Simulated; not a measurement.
# Cr2O3 (R-3c): energies of magnetic orders, part 3 of 3

Which of a few magnetic orders of Cr2O3 (R-3c) is lowest at one geometry?

DFT r²SCAN, scalar-relativistic, plane waves, PAW.

### 5 No spin polarisation

Input file input.yaml:

```yaml
crystal:
  lattice:
    - [2.4980048311, 1.4422237617, 4.5069451155]
    - [-2.4980048311, 1.4422237617, 4.5069451155]
    - [0.0, -2.8844475232, 4.5069451156]
  atoms:
    - { symbol: Cr, position: [0.3497256899, 0.3497256899, 0.3497256899] }
    - { symbol: Cr, position: [0.1502743101, 0.1502743101, 0.1502743101] }
    - { symbol: Cr, position: [0.6502743101, 0.6502743101, 0.6502743101] }
    - { symbol: Cr, position: [0.8497256899, 0.8497256899, 0.8497256899] }
    - { symbol: O, position: [0.5517053457, 0.9482946543, 0.25] }
    - { symbol: O, position: [0.25, 0.5517053457, 0.9482946543] }
    - { symbol: O, position: [0.9482946543, 0.25, 0.5517053457] }
    - { symbol: O, position: [0.4482946543, 0.0517053457, 0.75] }
    - { symbol: O, position: [0.75, 0.4482946543, 0.0517053457] }
    - { symbol: O, position: [0.0517053457, 0.75, 0.4482946543] }
basis:
  ecutwfc: 500
  ecutrho_ratio: 4
kpoints:
  mp_grid: { grid: [6, 6, 6] }
hamiltonian:
  xc: r2scan
scf:
  occupations: { method: gaussian, width: 0.05 }
output:
  forces: true
  stress: true
  eigenvalues: true
```

Command:

```sh
> dft run input.yaml --threads 4 --pin off --max-ram 10240MiB --backend cpu --events-out ev --progress --plain --runs-dir out
```

Output, shortened:

```text
Warning: RAYON_NUM_THREADS=4 ignored (pool sized by the plan → 4); use --threads N
[...]
Pseudopotentials: kind: paw
Pseudopotential: Cr, paw, valence charge 14, recommended cutoff 500 eV (meta_gga), Cr.paw
Pseudopotential: O, paw, valence charge 6, recommended cutoff 500 eV (meta_gga), O.paw
Functional definition: r2SCAN
[...]
Crystal: 10 atoms, lattice volume = 97.423 Å³
[...]
  atom   5  O      1.27532187    -0.00000000     0.00000000
  atom   6  O     -0.63766094     1.10446114    -0.00000000
  atom   7  O     -0.63766094    -1.10446114     0.00000000
  atom   8  O     -1.27532187     0.00000000    -0.00000000
[...]
--- Stress (GPa, compression-positive) ---
      -21.815053      -0.000000      -0.000000
       -0.000000     -21.815053       0.000000
       -0.000000       0.000000      -8.840899
  P = ⅓ Tr σ = -17.4903 GPa (-174.903 kbar)
--- Band table (eV; the first three rows and the last of 32) ---
[...]
```

Wall time 11 s (4 threads of Intel Xeon at 2.70GHz, shared host); peak memory 0.82 GiB.

Read off: volume 9.742 Å³/atom, pressure -17.49 GPa, metallic.

### 6 The orders side by side

Orders of one name are numbered as they were run above.

```tsv
order	above the lowest (meV/atom)	largest moment (μB)	pressure (GPa)	gap on the mesh (eV)	order kept
ferromagnetic	22.8	2.46	0.0	2.06	yes
antiferromagnetic, in the cell as typed (1)	0.0	2.37	-2.3	2.60	yes
antiferromagnetic, in the cell as typed (2)	13.4	2.37	-1.9	2.31	yes
antiferromagnetic, in the cell as typed (3)	25.3	2.34	-1.5	2.37	yes
no spin polarisation	840.4	0.00	-17.5	0.00	yes
```

The first row is the run of the earlier session that started with parallel moments (-1695.0821 eV/atom).

The work goes on in this order: antiferromagnetic, in the cell as typed (1), the lowest.

### 7 Relaxing the chosen order

Edit input.yaml of step 5 so:

```diff
@@ -6,6 +6,6 @@
   atoms:
-    - { symbol: Cr, position: [0.3497256899, 0.3497256899, 0.3497256899] }
-    - { symbol: Cr, position: [0.1502743101, 0.1502743101, 0.1502743101] }
-    - { symbol: Cr, position: [0.6502743101, 0.6502743101, 0.6502743101] }
-    - { symbol: Cr, position: [0.8497256899, 0.8497256899, 0.8497256899] }
+    - { symbol: Cr, position: [0.3497256899, 0.3497256899, 0.3497256899], spin: 2.61 }
+    - { symbol: Cr, position: [0.1502743101, 0.1502743101, 0.1502743101], spin: -2.61 }
+    - { symbol: Cr, position: [0.6502743101, 0.6502743101, 0.6502743101], spin: -2.61 }
+    - { symbol: Cr, position: [0.8497256899, 0.8497256899, 0.8497256899], spin: 2.61 }
     - { symbol: O, position: [0.5517053457, 0.9482946543, 0.25] }
@@ -29 +29,14 @@
   eigenvalues: true
+  populations: true
+magnetization:
+  spin_polarized: true
+relax:
+  f_tol: 0.01
+  max_steps: 30
+  cell: { stress_tol: 0.05 }
+checkpoint:
+  read: start.run
+  write: ck
+  compress: false
+  write_wavefunctions: false
+  write_every: 100000
```

start.run is the folder with the converged state of an earlier run on this cell.

Command:

```sh
> dft run input.yaml --threads 4 --pin off --max-ram 10240MiB --backend cpu --events-out ev --progress --plain --runs-dir out
```

Output:

```text
Warning: checkpoint.read: spin seed differs: saved 827bd223a8b6…, current d4c3a8807a17…; the loaded state replaces the seed-built initial guess (but the starting_ns of a DFT+U solve that opens without the state's occupation matrices), so the run may converge into the producing seed's basin, or, where the symmetry group that follows from this deck's starting moments and starting_ns does not hold the saved magnetisation, lose that magnetisation at its first build. Where atoms have moved since the state was saved, this difference can also decide whether moments are moved with them. A self-consistent run of this deck without the state starts from its starting moments and, under a DFT+U term, its starting_ns
Warning: RAYON_NUM_THREADS=4 ignored (pool sized by the plan → 4); use --threads N
[... 10 set-up lines as earlier in the session ...]
Crystal: 10 atoms, lattice volume = 97.423 Å³
Basis set: ecut = 500 eV, 2471 PW (Γ), exchange–correlation on 160×160×160 points (64 copies of the dense FFT grid, shifted against one another)
Bands: 62, of which v1, the nominal top of the filled ones, is band 46 counted from 1 (45 counted from 0)
[... 2 set-up lines as earlier in the session ...]
Magnetic group: BNS 167.105 (UNI 1335), of the structure as read, at distance tolerance 4.6e-5 Å
k-points: 32 of 216 (time reversal used)
[... 7 set-up lines as earlier in the session ...]
Initial density: read from a saved state, or passed on in memory by an earlier SCF of this step, an earlier step, the calling program or the single point that the run made first
Stability of the state it starts from, as read at its close in the collinear treatment: not read, because the mixer in use, unlike msr1, does not test its closes by its own steps (another_mixer); its run was given moments
Starting moments: Σ|m| = 10.44 μB on 4 of 10 sites; this step starts from the density that it was given
[... 2 set-up lines as earlier in the session ...]
iter 1 solved again at ethr=3.06e-8 eV; its pass at ethr=3.10e-3 eV (dr2=2.82e-5 eV) is discarded
SCF iter   1: F=—  HF=-16951.049183 eV  |F-HF|=—  |Δ(HF+E_count)|=         —  Δρ=1.19e-6 (↑1.19e-6 ↓1.19e-6)  dr2=2.94e-9  dr2_τ=1.25e-10  dr2_m=1.63e-10  M=0.000 μB ∫|m|=11.890 μB  β_m=0.30  ethr=3.06e-8  ⟨swp⟩=4.0  Hψ=24850  notcnv=0
eigensolver tolerance schedule: the retry pair's looser diagonalisation over-reported the residual by 9574.82 of it (diagonalisation noise at 0.10 of the residual, at the tolerance the schedule requests for it); recorded, not acted on — ethr = c·dr2/N_el stays at c = 1.0e-1
preconditioner: auto → Resta (q_TF=auto, 2.702 Å⁻¹)  ε∞=7.7  [insulator: Δε(μ)=2.599 eV  Ē_g=11.298 eV  σ=0.050 eV  W_gap=1.00  n_scr=26 (ndim 8)  ℏωp=29.1 eV  f_vac=0.024  D(μ)=0.00/eV (n_scr^D=0)  ε∞_Penn≈7.7]
spin=Collinear: Resta preconditioning applied to the charge; magnetization (m = ρ↑ − ρ↓) channel mixes plain (no charge-response kernel on spin).
SCF iter   2: F=-16951.049183 eV  HF=-16951.049183 eV  |F-HF|=1.20e-9  |Δ(HF+E_count)|=   8.70e-9  Δρ=9.70e-7 (↑9.68e-7 ↓9.70e-7)  dr2=2.08e-9  dr2_τ=5.93e-11  dr2_m=8.43e-11  M=0.000 μB ∫|m|=11.891 μB  ethr=3.20e-12  ⟨swp⟩=7.5  Hψ=11732  notcnv=0
SCF 1 converged in 2 iterations: F = -16951.049183 eV  dr2 = 2.08e-9
relax step   1: F+E_penalty+E_count = -16951.04918253 eV  Δ(F+E_penalty+E_count) = +0.000e0 eV  max|allowed force component| = 4.057e-1 eV/Å  Δτ_max = 0.0000 Å  P = -2.317 GPa  Ω = 97.423 Å³  (2 SCF iters, dr2 threshold 1.00e-7 eV, accepted)
[... 15 lines left out ...]
relax step   2: F+E_penalty+E_count = -16951.09924030 eV  Δ(F+E_penalty+E_count) = -5.006e-2 eV  max|allowed force component| = 1.513e-1 eV/Å  Δτ_max = 0.0240 Å  P = -1.473 GPa  Ω = 96.938 Å³  energy of the carried Pulay correction = +4.791e-4 eV  (7 SCF iters, dr2 threshold 1.00e-6 eV, accepted)
[... 13 lines left out ...]
relax step   3: F+E_penalty+E_count = -16951.11014297 eV  Δ(F+E_penalty+E_count) = -1.090e-2 eV  max|allowed force component| = 1.560e-2 eV/Å  Δτ_max = 0.0149 Å  P = +0.116 GPa  Ω = 96.223 Å³  energy of the carried Pulay correction = +1.191e-3 eV  (7 SCF iters, dr2 threshold 1.00e-6 eV, accepted)
[... 11 lines left out ...]
relax step   4: F+E_penalty+E_count = -16951.11026306 eV  Δ(F+E_penalty+E_count) = -1.201e-4 eV  max|allowed force component| = 4.199e-3 eV/Å  Δτ_max = 0.0009 Å  P = -0.005 GPa  Ω = 96.258 Å³  energy of the carried Pulay correction = +1.157e-3 eV  (5 SCF iters, dr2 threshold 1.35e-7 eV, accepted)
[... 8 lines left out ...]
relax step   5: F+E_penalty+E_count = -16951.11027358 eV  Δ(F+E_penalty+E_count) = -1.052e-5 eV  max|allowed force component| = 1.418e-3 eV/Å  Δτ_max = 0.0002 Å  P = +0.002 GPa  Ω = 96.258 Å³  energy of the carried Pulay correction = +1.157e-3 eV  (5 SCF iters, dr2 threshold 8.77e-9 eV, accepted)
[... 11 lines left out ...]
relax step   6: F+E_penalty+E_count = -16951.10907937 eV  Δ(F+E_penalty+E_count) = +1.194e-3 eV  max|allowed force component| = 1.352e-3 eV/Å  Δτ_max = 0.0000 Å  P = +0.007 GPa  Ω = 96.258 Å³  stress off target by 9.29e-3 GPa  SCF on the basis re-selected at this cell (its energy is not comparable with the rows above)  (7 SCF iters)
basis re-selected at this cell: Δ(F+E_penalty+E_count) = +1.194e-3 eV, ΔP = +0.006 GPa vs the last step (what re-selecting the basis moved, of the pressure what is left beyond the Pulay correction that the steps carried, after the strain that the cell walked since its last selection, with what the two solves' SCF thresholds leave and, on support functions, any second-order correction that the steps lacked; it is no measure of the basis error at this ecutwfc). This SCF's stress stands 9.29e-3 GPa from its target on what of the cell is left free (relax.cell.stress_tol is 5.00e-2 GPa) and its largest allowed force component is 1.35e-3 eV/Å (relax.f_tol is 1.00e-2 eV/Å): within both
SCF converged after 7 iterations
Stability not checked: this state was not tested for a lower state beside it, because the mixer in use, unlike msr1, does not test its closes by its own steps (another_mixer; see scf.mixing.algorithm and scf.lower_state_search)
Magnetization: 0.0000 μB (46.0000 up, 46.0000 down)
Absolute magnetization: 11.8102 μB (∫|ρ↑−ρ↓|, with the PAW one-centre terms)
Spin contamination: 5.7762 ħ² per cell (⟨S²⟩ above its minimum at these occupations)
Per-site moments (μB) at R_I (Å): [(2.349626353351175, 0.8093338430236331), (-2.349626354610196, 0.8093338431005239), (-2.349626354610194, 0.8093338431005241), (2.349626353351176, 0.8093338430236334), (2.2250204281834414e-10, 0.809333843023634), (2.2250217183562334e-10, 0.8093338430236339), (2.2250207015996549e-10, 0.8093338430236334), (2.2250184952336093e-10, 0.8093338430236333), (2.225023696324543e-10, 0.8093338430236331), (2.2250236756437704e-10, 0.8093338430236338)]
Free energy (F): -16951.109079 eV
Harris-Foulkes:  -16951.109079 eV  (|F-HF|=4.00e-11)
Internal energy: -16951.109079 eV  (E = F + TS)
E sigma→0 (E₀):  -16951.109079 eV
Fermi energy:    12.974272 eV
--- Per-component energies (eV) ---
  E_band       = -960.243299
  E_kinetic    = 2422.994425
  E_local      = -7877.844284  (includes V_loc(G=0)·N_el)
  E_nonlocal   = 610.084746
  E_hartree    = 3216.642803
  E_xc         = -988.192178
  E_vxc        = -1427.618205  (∫ρ·V_xc dr)
  E_paw        = -5775.796793  (= ΣΔE_a)
  E_vpaw       = -1210.384784  (= ΣTr[D̂ρ^β])
  E_aug_tail   = 0.006626  (compensation charges beyond the density's cutoff)
  E_vtau       = 89.232780  (kinetic-family band-sum trace: ∫τ·v_τ [+ j·A + Jᵃ·Aᵃ] dr)
  E_ewald      = -8557.723469
  E_core_change = -1.280955  (= ΣΔE_core)
  E_smearing   = -0.000000  (= −TS)
  E_closure    = -0.000000  (closes the sum)
  Σ components = -16951.109079   (vs F -16951.109079, Δ=0.00e0)
--- Forces (eV/Å), atoms counted from 1 ---
  atom   1  Cr    -0.00000000    -0.00000000    -0.00135204
  atom   2  Cr    -0.00000000     0.00000000     0.00135224
  atom   3  Cr     0.00000000     0.00000000     0.00135224
  atom   4  Cr     0.00000000    -0.00000000    -0.00135204
  atom   5  O     -0.00008501    -0.00000006    -0.00000007
  atom   6  O      0.00004256    -0.00007359    -0.00000007
  atom   7  O      0.00004245     0.00007365    -0.00000007
  atom   8  O      0.00008501    -0.00000006    -0.00000007
  atom   9  O     -0.00004245     0.00007365    -0.00000007
  atom  10  O     -0.00004256    -0.00007359    -0.00000007
  max |Σ_I F_I| component: 5.47e-9 eV/Å
--- Stress (GPa, compression-positive) ---
        0.009295       0.000000      -0.000000
        0.000000       0.009295      -0.000000
       -0.000000      -0.000000       0.002660
  P = ⅓ Tr σ = 0.0071 GPa (0.071 kbar)
--- Band table (eV; the first three rows and the last of 64) ---
  k-point 0 ↑: bands = ["-63.6387", "-63.6367", "-60.0846", "-60.0824", "-33.8629", "-33.8629", "-33.8463", "-33.8463", "-33.8438", "-33.8213", "-30.2642", "-30.2624", "-30.2624", "-30.2385", "-30.2385", "-30.2362", "-8.9124", "-7.4075", "-7.4075", "-7.2564", "-7.1795", "-7.1795", "4.7176", "5.5781", "5.5781", "5.8296", "5.9366", "5.9366", "6.8327", "6.8327", "6.8396", "7.1511", "7.1511", "7.6843", "8.4935", "8.7809", "8.7809", "9.5199", "9.6247", "9.6247", "10.7127", "10.7127", "10.8939", "11.4724", "11.4724", "11.5657", "14.4442", "14.4442", "14.9808", "14.9808", "15.2856", "15.2856", "15.3536", "15.9014", "15.9014", "15.9784", "16.8094", "16.8094", "17.5978", "17.5978", "18.1533", "21.7766"]
[... 3 lines left out ...]
--- Relaxed structure (5 steps of the walk, 5 accepted, 1 SCFs on fresh bases) ---
  F+E_penalty+E_count = -16951.10907937 eV   max|allowed force component| = 1.352e-3 eV/Å   (the final SCF, on the basis selected at the relaxed cell)
  cell:  # Å, volume = 96.2577 Å³
    - [2.4720174556475727, 1.427219943545759, 4.547176813407521]
    - [-2.4720174556475727, 1.427219943545759, 4.547176813407521]
    - [8.642140891415918e-19, -2.85443988683298, 4.547176813488668]
  atoms:
    - { symbol: Cr, position: [0.346880746165177, 0.346880746165177, 0.346880746165177] }
    - { symbol: Cr, position: [0.1531192530198065, 0.1531192530198065, 0.15311925301980653] }
    - { symbol: Cr, position: [0.6531192530198066, 0.6531192530198066, 0.6531192530198064] }
    - { symbol: Cr, position: [0.846880746165177, 0.846880746165177, 0.8468807461651771] }
    - { symbol: O, position: [0.5574459399173701, 0.9425540620992636, 0.2499999987983832] }
    - { symbol: O, position: [0.24999999879838336, 0.5574459399173701, 0.9425540620992634] }
    - { symbol: O, position: [0.9425540620992633, 0.24999999879838308, 0.5574459399173699] }
    - { symbol: O, position: [0.4425540620992634, 0.05744593991737007, 0.7499999987983832] }
    - { symbol: O, position: [0.7499999987983831, 0.4425540620992633, 0.05744593991736996] }
    - { symbol: O, position: [0.057445939917370126, 0.7499999987983833, 0.44255406209926335] }
--- Löwdin populations: 10 sites ---
  site symbol       q [e]    m [muB]
     0     Cr     12.7024     2.7419
     1     Cr     12.7024    -2.7419
     2     Cr     12.7024    -2.7419
     3     Cr     12.7024     2.7419
     4      O      6.7864     0.0000
     5      O      6.7864     0.0000
     6      O      6.7864     0.0000
     7      O      6.7864     0.0000
     8      O      6.7864     0.0000
     9      O      6.7864     0.0000
  spilling = 0.005128 (of n_electrons = 92.000000)
```

Wall time 2.5 min (4 threads of Intel Xeon at 2.70GHz, shared host); peak memory 0.97 GiB.

Relaxation path:

```tsv
step	energy from step 1 (meV/atom)	largest force component (eV/Å)	pressure (GPa)	volume (Å³/atom)
1	0.0	0.406	-2.32	9.742
2	-5.0	0.151	-1.47	9.694
3	-6.1	0.016	0.12	9.622
4	-6.1	0.004	0.00	9.626
5	-6.1	0.001	0.00	9.626
6	-6.0	0.001	0.01	9.626
```

Step 1 is the start. Step 6 repeats the geometry before it on a plane-wave basis chosen anew for the final cell, which shifts the energy by +0.1 meV/atom. The run keeps the 6 symmetry operations that it found, so it can't reach a distortion that breaks them.

This gives: volume 9.626 Å³/atom, pressure 0.01 GPa, mesh gap 2.59 eV, moments in the atoms' spheres Cr 2.35, -2.35 μB.

### 8 Summary of results

The summary covers parts 1 to 3.

```
                  quantity                                                       value
              orders tried                                                           5
                    lowest                 antiferromagnetic, in the cell as typed (1)
      largest moment there                                                     2.37 μB
             next above it  antiferromagnetic, in the cell as typed (2), 13.4 meV/atom
volume in the chosen order                                    9.63 Å³/atom at 0.01 GPa
```

**Reading.** Of the orders that kept their pattern, the lowest is: antiferromagnetic, in the cell as typed (1). The next lies 13.4 meV/atom higher. Under stress at this geometry, and so lower once relaxed: antiferromagnetic, in the cell as typed (1) (-2.3 GPa); antiferromagnetic, in the cell as typed (2) (-1.9 GPa); antiferromagnetic, in the cell as typed (3) (-1.5 GPa). Only these orders were tried, at zero temperature; the one found in experiment may not be among them.
